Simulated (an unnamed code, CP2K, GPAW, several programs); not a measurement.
# What cheap methods get right for MgAl2S4, part 2 of 2

How much accuracy does each second buy? MgAl2S4 is computed with 5 methods of unlike cost, up to r2SCAN.

Several programs; a static lattice, no spin polarisation.

## 6. r2SCAN (plane waves, the unnamed code)

input.yaml

```yaml
crystal:
  lattice:
    - [1.8425765458, 1.0638120647, 12.2126019383]
    - [-1.8425765458, 1.0638120647, 12.2126019383]
    - [0.0, -2.1276241295, 12.2126019383]
  atoms:
    - { symbol: Mg, position: [0.0, 0.0, 0.0] }
    - { symbol: Al, position: [0.2368782969, 0.2368782969, 0.2368782969] }
    - { symbol: Al, position: [0.7631217031, 0.7631217031, 0.7631217031] }
    - { symbol: S, position: [0.1224100307, 0.1224100307, 0.1224100307] }
    - { symbol: S, position: [0.8775899693, 0.8775899693, 0.8775899693] }
    - { symbol: S, position: [0.2957166217, 0.2957166217, 0.2957166217] }
    - { symbol: S, position: [0.7042833783, 0.7042833783, 0.7042833783] }
kpoints:
  mp_grid: { grid: [8, 8, 8] }
  band_path:
    path:
      - [0.0, 0.0, 0.0]
      - [0.5, 0.5, 0.5]
      - [0.8282748286, 0.1717251714, 0.5]
      - [0.5, -0.1717251714, 0.1717251714]
      - [0.5, 0.0, 0.0]
      - [0.3358625857, -0.3358625857, 0.0]
      - [0.6641374143, 0.0, 0.3358625857]
      - [0.5, 0.0, 0.5]
      - [0.0, 0.0, 0.5]
    npoints: 1
hamiltonian:
  xc: r2scan
scf:
  occupations: { method: fixed }
  n_extra_bands: 5
output:
  forces: true
  stress: true
  eigenvalues: true
```

Command:

```bash
$ dft run input.yaml --threads 2 --pin off --max-ram 3686MiB --backend cpu --events-out ev --progress --plain --runs-dir out
```

Output (excerpt; [...] marks lines left out):

```text
Warning: RAYON_NUM_THREADS=2 ignored (pool sized by the plan → 2); use --threads N
[...]
scf.n_extra_bands = 5 over 20 filled bands (N_el = 40.0): the run solves 25 bands
[...]
Pseudopotentials: kind: paw
Pseudopotential: Mg, paw, valence charge 10, recommended cutoff 500 eV (meta_gga), Mg.paw
Pseudopotential: Al, paw, valence charge 3, recommended cutoff 500 eV (meta_gga), Al.paw
Pseudopotential: S, paw, valence charge 6, recommended cutoff 500 eV (meta_gga), S.paw
Functional definition: r2SCAN
[...]
Crystal: 7 atoms, lattice volume = 143.632 Å³
Basis set: ecut = 500 eV, 3675 PW (Γ), FFT grids on a1−a3, a2−a3, a3, exchange–correlation on 108×108×384 points (64 copies of the dense FFT grid, shifted against one another)
Bands: 25, of which v1, the nominal top of the filled ones, is band 20 counted from 1 (19 counted from 0)
Symmetry: 12 space group operations
[...]
NSCF: frozen V_eff on 9 k-points
SCF converged after 7 iterations
Free energy (F): -6640.090420 eV
[...]
E sigma→0 (E₀):  -6640.090420 eV
Fermi energy:    4.880258 eV
[...]
--- Forces (eV/Å), atoms counted from 1 ---
  atom   1  Mg    -0.00000000     0.00000000     0.00000000
  atom   2  Al     0.00000000    -0.00000000     0.00726636
  atom   3  Al     0.00000000     0.00000000    -0.00726636
  atom   4  S      0.00000000     0.00000000    -0.03630524
  atom   5  S      0.00000000    -0.00000000     0.03630524
  atom   6  S      0.00000000     0.00000000    -0.02193938
  atom   7  S      0.00000000    -0.00000000     0.02193938
[...]
--- Stress (GPa, compression-positive) ---
        0.628554       0.000000       0.000000
        0.000000       0.628554       0.000000
        0.000000       0.000000       0.557314
  P = ⅓ Tr σ = 0.6048 GPa (6.048 kbar)
--- Band table (eV; the first three rows and the last of 65) ---
[... band rows left out ...]
[...]
```

Wall time 28 s (2 threads of Arm Neoverse N1, shared host); peak memory 0.79 GiB.

Gap 2.49 eV; pressure 0.6 GPa.

## 7. GLLB-SC (GPAW): no result

run.py

```python
import json
from ase import Atoms
from gpaw import GPAW, PW, FermiDirac

atoms = Atoms(['Mg', 'Al', 'Al', 'S', 'S', 'S', 'S'],
              cell=[[1.84257655, 1.06381206, 12.21260194], [-1.84257655, 1.06381206, 12.21260194], [0.0, -2.12762413, 12.21260194]],
              scaled_positions=[[0.0, 0.0, 0.0], [0.236878297, 0.236878297, 0.236878297], [0.763121703, 0.763121703, 0.763121703], [0.122410031, 0.122410031, 0.122410031], [0.877589969, 0.877589969, 0.877589969], [0.295716622, 0.295716622, 0.295716622], [0.704283378, 0.704283378, 0.704283378]],
              pbc=True)
calc = GPAW(mode=PW(400), xc='GLLBSC', kpts={'size': (6, 6, 6), 'gamma': True},
            occupations=FermiDirac(0.02), maxiter=100, legacy_gpaw=True, txt='gpaw.txt')
atoms.calc = calc
res = {'energy': atoms.get_potential_energy(force_consistent=True)}
res['electrons'] = calc.get_number_of_electrons()
res['k'] = calc.get_ibz_k_points().tolist()
res['levels'] = [calc.get_eigenvalues(kpt=i).tolist() for i in range(len(res['k']))]
points = [[0.0, 0.0, 0.0], [0.5, 0.5, 0.5], [0.828275, 0.171725, 0.5], [0.5, -0.171725, 0.171725], [0.5, 0.0, 0.0], [0.335863, -0.335863, 0.0], [0.664137, 0.0, 0.335863], [0.5, 0.0, 0.5], [0.0, 0.0, 0.5]]
bands = calc.fixed_density(kpts=points, symmetry='off', nbands=round(res['electrons']) // 2 + 6, convergence={'bands': -2}, txt='bands.txt')
res['points'] = [bands.get_eigenvalues(kpt=i).tolist() for i in range(len(points))]
homo, lumo = bands.get_homo_lumo()
potential = calc.hamiltonian.xc.response.calculate_discontinuity_potential(homo, lumo)
res['discontinuity'] = bands.hamiltonian.xc.response.calculate_discontinuity(potential)
json.dump(res, open('results.json', 'w'))
print('free energy (eV):', round(res['energy'], 5))
```

Command:

```bash
$ python run.py
```

Output:

```text
[... start of the log left out ...]

       S

       Al

       S

       Mg

Atomic positions and initial magnetic moments

Positions:
   0 Mg     0.000000    0.000000    0.000000    ( 0.0000,  0.0000,  0.0000)
   1 Al     0.000000   -0.000000    8.678701    ( 0.0000,  0.0000,  0.0000)
   2 Al     0.000000   -0.000000   27.959105    ( 0.0000,  0.0000,  0.0000)
   3 S      0.000000   -0.000000    4.484835    ( 0.0000,  0.0000,  0.0000)
   4 S     -0.000000   -0.000000   32.152971    ( 0.0000,  0.0000,  0.0000)
   5 S     -0.000000   -0.000000   10.834408    ( 0.0000,  0.0000,  0.0000)
   6 S      0.000000   -0.000000   25.803398    ( 0.0000,  0.0000,  0.0000)

Unit cell:
           periodic     x           y           z      points  spacing
  1. axis:    yes    1.842577    1.063812   12.212602    60     0.0530
  2. axis:    yes   -1.842577    1.063812   12.212602    60     0.0530
  3. axis:    yes    0.000000   -2.127624   12.212602    60     0.0530

  Lengths:  12.396549  12.396549  12.396549
  Angles:   17.095807  17.095807  17.095807

Effective grid spacing dv^(1/3) = 0.0873

iter:   1   -39.640751
```

The run met its time limit.

## 8. Cost against accuracy

Gap and time are those of the single point on the reference cell; the volume comes from each method's relaxation, or else from its energy curve; the modulus is at fixed shape. Times are rough (shared host).

```tsv
method	kind	gap (eV)	volume (Å³/atom)	B₀ (GPa)	atoms computed	CPU time
PBE/DZVP	small basis	1.99	–	–	7	–
PBE/SZV	small basis	1.60	–	–	7	–
coarse PBE	low cutoff and mesh	2.06	21.18	72	7	3.9 s
PBE	plane waves	2.04	–	–	7	25 s
r2SCAN	plane waves	2.49	–	–	7	55 s
```

## 9. Summary of results

This closing draws on all 2 parts.

```
                                      quantity                                      value
                                        r2SCAN                                gap 2.49 eV
gap: nearest and farthest of the other methods  coarse PBE (-0.43 eV), PBE/SZV (-0.89 eV)
```

**Reading.** Among the 3 methods compared for the gap (full PBE left aside), coarse PBE is nearest to r2SCAN and PBE/SZV farthest. A minimal basis or a coarse cutoff and mesh shifts results by its own error, so closeness to r2SCAN can be chance. No r2SCAN modulus is at hand, so moduli aren't ranked. r2SCAN is a yardstick, not the truth: it usually gives gaps below the measured ones.
